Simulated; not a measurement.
# Ge2H3 (doublet): one geometry, many settings at distance Ge1–H3 = 1.897 Å

What do other methods and options give for Ge2H3 (doublet) at this geometry, and how long do they take?

Program: an electronic-structure code, Gaussian basis. Level of theory: the settings change from run to run. These are calculated values, not measurements.

25 further runs of the same task are left out: 1 for a known fault of the program, 1 for a mislabelled method, 15 that didn't finish, 8 set aside as unsound or not needed.

### 1 The system

The geometry derives from a PBE0/def2-TZVP stationary point (not a proven minimum). One bond is set to the value named and the two fragments are kept rigid. No spin-orbit coupling is included. The filled d shell of Ge may be among the frozen orbitals whatever the setting's name suggests; the logs give the count.

5 atoms, charge 0, spin multiplicity 2.

Atoms are counted from 1 here; the program's logs count them from 0.

Bond lengths: Ge1–Ge2 2.405 Å, Ge1–H3 1.897 Å, Ge1–H4 1.548 Å, Ge2–H5 1.595 Å. Angles: Ge2–Ge1–H3 130.0°, Ge2–Ge1–H4 123.8°, H3–Ge1–H4 106.2°, Ge1–Ge2–H5 87.5°.

As a file:

```
atom   x (Å)    y (Å)    z (Å)
 Ge1  0.0000   0.0113   1.1798
 Ge2  0.0000  -0.0362  -1.2248
  H3  0.0000   1.4892   2.3690
  H4  0.0000  -1.2571   2.0671
  H5  0.0000   1.5587  -1.1859
```

### 2 MP2 on UHF/cc-pVDZ

File in.yaml:

```yaml
crystal:
  periodic: [false, false, false]
  atoms:
    - {symbol: Ge, position_ang: [0.000000, 0.011337, 1.179751]}
    - {symbol: Ge, position_ang: [0.000000, -0.036186, -1.224850]}
    - {symbol: H, position_ang: [0.000000, 1.489247, 2.369033]}
    - {symbol: H, position_ang: [0.000000, -1.257089, 2.067127]}
    - {symbol: H, position_ang: [0.000000, 1.558676, -1.185949]}
basis:
  gaussian: {orbitals: cc-pVDZ, fitting: {mean_field: def2-universal-jkfit}}
magnetization: {spin_polarized: true, initial_magnetization: 1}
correlation: {method: mp2, electrons: valence}
output: {forces: true}
```

The run is started by

```bash
$ dft run in.yaml --threads 1 --pin off --events-out ev --progress --plain --max-ram 2393MiB
```

Standard output:

```text
Functional definition: HF
  name "HF"
  cite "Fock, Z. Phys. 61, 126 (1930) doi:10.1007/BF01340294"
  parent pbe
  exchange = exact_x
  correlation = 0
586 factors; integrals over basis functions are off by at most 5.1e-1 eV
mean field evaluation 1: about -112990.0819 eV, gradient 7.0e0 eV
mean field evaluation 2: about -112990.6579 eV, gradient 2.3e0 eV
mean field evaluation 4: about -112990.7568 eV, gradient 4.4e-1 eV
mean field evaluation 8: about -112990.7777 eV, gradient 2.7e-4 eV
mean field evaluation 16: about -112990.7369 eV, gradient 5.2e-1 eV
mean field -112990.77765791 eV, -4152.3344910285 hartree, gradient 2.8e-6 eV, S^2 0.764619; 4 other end points of the search recorded, 0 dependent functions left out
18 core orbitals not correlated: weight in the atoms' cores, before any rotation towards them, 1.000 or more for the frozen orbitals, at most 0.000 for the correlated occupied ones
reference -112990.77765791 eV, -4152.3344910285 hartree; 16, 15 occupied and 35, 36 virtual orbitals, 586 factors
second order -5.48550169 eV of doubles, -0.00000000 eV of singles
the calculation of the forces begins
Total energy: -112996.26315960 eV, -4152.5360794973 hartree
Atom 0 at     0.000000     0.011337     1.179751 Å, force     0.000000     2.158151     1.831156 eV/Å
Atom 1 at     0.000000    -0.036186    -1.224850 Å, force    -0.000000     0.206484     0.007010 eV/Å
Atom 2 at     0.000000     1.489247     2.369033 Å, force     0.000000    -2.343848    -1.817666 eV/Å
Atom 3 at     0.000000    -1.257089     2.067127 Å, force     0.000000     0.124592     0.039465 eV/Å
Atom 4 at     0.000000     1.558676    -1.185949 Å, force    -0.000000    -0.145379    -0.059965 eV/Å
Dipole moment:     0.000000    -0.086317     0.055066 e Å
```

Wall time 3.6 s (1 thread of AMD EPYC 9R14, shared host).

From the report: ⟨S²⟩ of the determinant 0.765 (pure doublet: 0.75).

### 3 CCSD(T) on UHF/cc-pVDZ

in.yaml, as its differences from that of step 2:

```diff
@@ -9,5 +9,5 @@
 basis:
-  gaussian: {orbitals: cc-pVDZ, fitting: {mean_field: def2-universal-jkfit}}
+  gaussian: {orbitals: cc-pVDZ}
 magnetization: {spin_polarized: true, initial_magnetization: 1}
-correlation: {method: mp2, electrons: valence}
-output: {forces: true}
+correlation: {method: ccsd_t, electrons: outside_noble_gas}
+scf: {lower_state_search: off}
```

Launched as before.

Standard output:

```text
Functional definition: HF
  name "HF"
  cite "Fock, Z. Phys. 61, 126 (1930) doi:10.1007/BF01340294"
  parent pbe
  exchange = exact_x
  correlation = 0
these checks for a lower state are left out or cut short: stability, starts, cluster_reference, orbital_swaps, neighbouring_geometries, increment
786 factors; integrals over basis functions are off by at most 1.2e-3 eV
mean field evaluation 1: about -112990.0785 eV, gradient 7.0e0 eV
mean field evaluation 2: about -112990.0823 eV, gradient 7.0e0 eV
mean field evaluation 4: about -112990.7397 eV, gradient 9.1e-1 eV
mean field evaluation 8: about -112990.7788 eV, gradient 7.3e-2 eV
mean field -112990.77916770 eV, -4152.3345465122 hartree, gradient 2.6e-6 eV, S^2 0.764624; 0 other end points of the search recorded, 0 dependent functions left out
28 core orbitals not correlated: weight in the atoms' cores, before any rotation towards them, 1.000 or more for the frozen orbitals, at most 0.000 for the correlated occupied ones
reference -112990.77916770 eV, -4152.3345465122 hartree; 6, 5 occupied and 35, 36 virtual orbitals, 786 factors
second order -4.47356573 eV of doubles, -0.00000000 eV of singles
cycle   1  -5.24757227 eV  change   -7.7e-1 eV  update   8.2e-2
cycle   2  -5.57681697 eV  change   -3.3e-1 eV  update   3.4e-2
cycle   3  -5.60148439 eV  change   -2.5e-2 eV  update   1.1e-2
cycle   4  -5.60164618 eV  change   -1.6e-4 eV  update   5.3e-3
cycle   5  -5.60113888 eV  change    5.1e-4 eV  update   2.7e-3
cycle   6  -5.60094101 eV  change    2.0e-4 eV  update   1.2e-3
cycle   7  -5.60106334 eV  change   -1.2e-4 eV  update   5.1e-4
cycle   8  -5.60115795 eV  change   -9.5e-5 eV  update   1.9e-4
cycle   9  -5.60108728 eV  change    7.1e-5 eV  update   7.1e-5
cycle  10  -5.60108275 eV  change    4.5e-6 eV  update   2.9e-5
cycle  11  -5.60108355 eV  change   -8.0e-7 eV  update   1.2e-5
perturbative correction -0.18983717 eV, -0.0069763875 hartree
Total energy: -112996.57008842 eV, -4152.5473589234 hartree
Checks for a lower state left out: stability, starts, cluster_reference, orbital_swaps, neighbouring_geometries, increment
```

It took 1.8 s on 1 thread of AMD EPYC 9R14, shared host.

From the report: ⟨S²⟩ of the determinant 0.765 (pure doublet: 0.75); correlation -5.7909 eV; T1 0.020; largest double amplitude 0.07.

### 4 NEVPT2(1,6)/STO-3G

in.yaml, as its differences from that of step 3:

```diff
@@ -9,5 +9,4 @@
 basis:
-  gaussian: {orbitals: cc-pVDZ}
-magnetization: {spin_polarized: true, initial_magnetization: 1}
-correlation: {method: ccsd_t, electrons: outside_noble_gas}
-scf: {lower_state_search: off}
+  gaussian: {orbitals: STO-3G}
+magnetization: {spin_polarized: false, initial_magnetization: 1}
+correlation: {method: sc_nevpt2, electrons: outside_noble_gas, active_space: {window: {electrons: 1, orbitals: 6}}}
```

The command is unchanged.

Standard output:

```text
Functional definition: HF
  name "HF"
  cite "Fock, Z. Phys. 61, 126 (1930) doi:10.1007/BF01340294"
  parent pbe
  exchange = exact_x
  correlation = 0
390 factors; integrals over basis functions are off by at most 2.5e-5 eV
mean field evaluation 1: about -111704.7399 eV, gradient 8.3e0 eV
mean field evaluation 2: about -111704.7471 eV, gradient 8.3e0 eV
mean field evaluation 4: about -111705.4161 eV, gradient 1.3e0 eV
mean field evaluation 8: about -111705.4831 eV, gradient 2.2e-5 eV
mean field evaluation 16: about -111703.2057 eV, gradient 1.3e-2 eV
mean field evaluation 32: about -111703.2057 eV, gradient 6.8e-6 eV
mean field -111705.48270461 eV, -4105.1007726987 hartree, gradient 5.8e-6 eV, S^2 0.750000; 3 other end points of the search recorded, 0 dependent functions left out
reference -111705.48270461 eV, -4105.1007726987 hartree; 34, 33 occupied and 5, 6 virtual orbitals, 390 factors
state -111705.48270461 eV, -4105.1007726987 hartree
state -111705.48270461 eV, -4105.1007726987 hartree; corrected -111706.94778348 eV, -4105.1546133543 hartree
Total energy: -111706.94778348 eV, -4105.1546133543 hartree
```

Run time: 1.5 s. Hardware: 1 thread of AMD EPYC 9R14, shared host.

From the report: 2 determinants; active occupations 1.00, 0.00, 0.00, 0.00, 0.00, 0.00.

### 5 CISDT/STO-3G

in.yaml, as its differences from that of step 4:

```diff
@@ -11,2 +11,3 @@
 magnetization: {spin_polarized: false, initial_magnetization: 1}
-correlation: {method: sc_nevpt2, electrons: outside_noble_gas, active_space: {window: {electrons: 1, orbitals: 6}}}
+correlation: {active_space: {ras: {orbitals: [15, 1, 5], electrons: 31, max_holes: 3, max_particles: 3}, fixed_orbitals: true}}
+output: {forces: true}
```

Launched as before.

Standard output:

```text
Functional definition: HF
  name "HF"
  cite "Fock, Z. Phys. 61, 126 (1930) doi:10.1007/BF01340294"
  parent pbe
  exchange = exact_x
  correlation = 0
390 factors; integrals over basis functions are off by at most 2.5e-5 eV
mean field evaluation 1: about -111704.7399 eV, gradient 8.3e0 eV
mean field evaluation 2: about -111704.7471 eV, gradient 8.3e0 eV
mean field evaluation 4: about -111705.4161 eV, gradient 1.3e0 eV
mean field evaluation 8: about -111705.4831 eV, gradient 2.2e-5 eV
mean field evaluation 16: about -111703.2057 eV, gradient 1.3e-2 eV
mean field -111705.48270461 eV, -4105.1007726987 hartree, gradient 5.8e-6 eV, S^2 0.750000; 3 other end points of the search recorded, 0 dependent functions left out
reference -111705.48270461 eV, -4105.1007726987 hartree; 34, 33 occupied and 5, 6 virtual orbitals, 390 factors
state -111708.25339825 eV, -4105.2025938118 hartree
the calculation of the forces begins
mean field evaluation 32: about -111705.4827 eV, gradient 5.8e-6 eV
Total energy: -111708.25339825 eV, -4105.2025938118 hartree
Atom 0 at     0.000000     0.011337     1.179751 Å, force     0.000000     1.524484     2.341856 eV/Å
Atom 1 at     0.000000    -0.036186    -1.224850 Å, force     0.000000     1.800975     1.517606 eV/Å
Atom 2 at     0.000000     1.489247     2.369033 Å, force     0.000000    -3.205179    -2.645561 eV/Å
Atom 3 at     0.000000    -1.257089     2.067127 Å, force    -0.000000     1.442254    -0.956810 eV/Å
Atom 4 at     0.000000     1.558676    -1.185949 Å, force    -0.000000    -1.562534    -0.257091 eV/Å
Dipole moment:    -0.000000     0.013876     0.011412 e Å
```

Wall time 6.5 s (1 thread of AMD EPYC 9R14, shared host).

From the report: 188,434 determinants.

### 6 MP2 on ROHF/cc-pVDZ

in.yaml, as its differences from that of step 5:

```diff
@@ -9,5 +9,6 @@
 basis:
-  gaussian: {orbitals: STO-3G}
+  gaussian: {orbitals: cc-pVDZ}
 magnetization: {spin_polarized: false, initial_magnetization: 1}
-correlation: {active_space: {ras: {orbitals: [15, 1, 5], electrons: 31, max_holes: 3, max_particles: 3}, fixed_orbitals: true}}
-output: {forces: true}
+correlation: {method: mp2, electrons: outside_noble_gas}
+accuracy: high
+scf: {lower_state_search: off}
```

Same command.

Standard output:

```text
Functional definition: HF
  name "HF"
  cite "Fock, Z. Phys. 61, 126 (1930) doi:10.1007/BF01340294"
  parent pbe
  exchange = exact_x
  correlation = 0
these checks for a lower state are left out or cut short: stability, starts, cluster_reference, orbital_swaps, neighbouring_geometries, increment
1474 factors; integrals over basis functions are off by at most 4.4e-9 eV
mean field evaluation 1: about -112990.0685 eV, gradient 9.3e0 eV
mean field evaluation 2: about -112990.0827 eV, gradient 9.3e0 eV
mean field evaluation 4: about -112990.6880 eV, gradient 1.1e0 eV
mean field evaluation 8: about -112990.7096 eV, gradient 1.5e-1 eV
mean field evaluation 16: about -112990.7104 eV, gradient 4.8e-8 eV
mean field -112990.71044102 eV, -4152.3320208531 hartree, gradient 4.8e-8 eV, S^2 0.750000; 0 other end points of the search recorded, 0 dependent functions left out
28 core orbitals not correlated: weight in the atoms' cores, before any rotation towards them, 1.000 or more for the frozen orbitals, at most 0.000 for the correlated occupied ones
reference -112990.71044102 eV, -4152.3320208531 hartree; 6, 5 occupied and 35, 36 virtual orbitals, 1474 factors
second order -4.51890387 eV of doubles, -0.03551769 eV of singles
Total energy: -112995.26486258 eV, -4152.4993927583 hartree
Checks for a lower state left out: stability, starts, cluster_reference, orbital_swaps, neighbouring_geometries, increment
```

It took 2 s on 1 thread of AMD EPYC 9R14, shared host.

### 7 MP2 on UHF/STO-3G

in.yaml, as its differences from that of step 6:

```diff
@@ -9,6 +9,6 @@
 basis:
-  gaussian: {orbitals: cc-pVDZ}
-magnetization: {spin_polarized: false, initial_magnetization: 1}
-correlation: {method: mp2, electrons: outside_noble_gas}
+  gaussian: {orbitals: STO-3G}
+magnetization: {spin_polarized: true, initial_magnetization: 1}
+correlation: {method: mp2, electrons: valence}
 accuracy: high
-scf: {lower_state_search: off}
+output: {forces: true}
```

The command is unchanged.

Standard output:

```text
Functional definition: HF
  name "HF"
  cite "Fock, Z. Phys. 61, 126 (1930) doi:10.1007/BF01340294"
  parent pbe
  exchange = exact_x
  correlation = 0
526 factors; integrals over basis functions are off by at most 7.3e-9 eV
mean field evaluation 1: about -111704.7214 eV, gradient 6.1e0 eV
mean field evaluation 2: about -111704.7452 eV, gradient 6.1e0 eV
mean field evaluation 4: about -111705.4176 eV, gradient 1.2e0 eV
mean field evaluation 8: about -111705.5689 eV, gradient 2.2e-1 eV
mean field evaluation 16: about -111705.5728 eV, gradient 2.9e-8 eV
mean field -111705.57280192 eV, -4105.1040837140 hartree, gradient 3.7e-8 eV, S^2 0.797039; 2 other end points of the search recorded, 0 dependent functions left out
18 core orbitals not correlated: weight in the atoms' cores, before any rotation towards them, 1.000 or more for the frozen orbitals, at most 0.000 for the correlated occupied ones
reference -111705.57280192 eV, -4105.1040837140 hartree; 16, 15 occupied and 5, 6 virtual orbitals, 526 factors
second order -1.78318062 eV of doubles, -0.00000000 eV of singles
the calculation of the forces begins
mean field evaluation 32: about -111705.5728 eV, gradient 3.7e-8 eV
Total energy: -111707.35598254 eV, -4105.1696143930 hartree
Atom 0 at     0.000000     0.011337     1.179751 Å, force     0.000000     1.960033     2.817527 eV/Å
Atom 1 at     0.000000    -0.036186    -1.224850 Å, force     0.000000     2.033940     1.704390 eV/Å
Atom 2 at     0.000000     1.489247     2.369033 Å, force    -0.000000    -3.865681    -3.197235 eV/Å
Atom 3 at     0.000000    -1.257089     2.067127 Å, force    -0.000000     1.642106    -1.070100 eV/Å
Atom 4 at     0.000000     1.558676    -1.185949 Å, force    -0.000000    -1.770398    -0.254582 eV/Å
Dipole moment:    -0.000000     0.005397    -0.003062 e Å
```

It took 1.4 s on 1 thread of AMD EPYC 9R14, shared host.

From the report: ⟨S²⟩ of the determinant 0.797 (pure doublet: 0.75).

(Continued in part 2 of 2.)
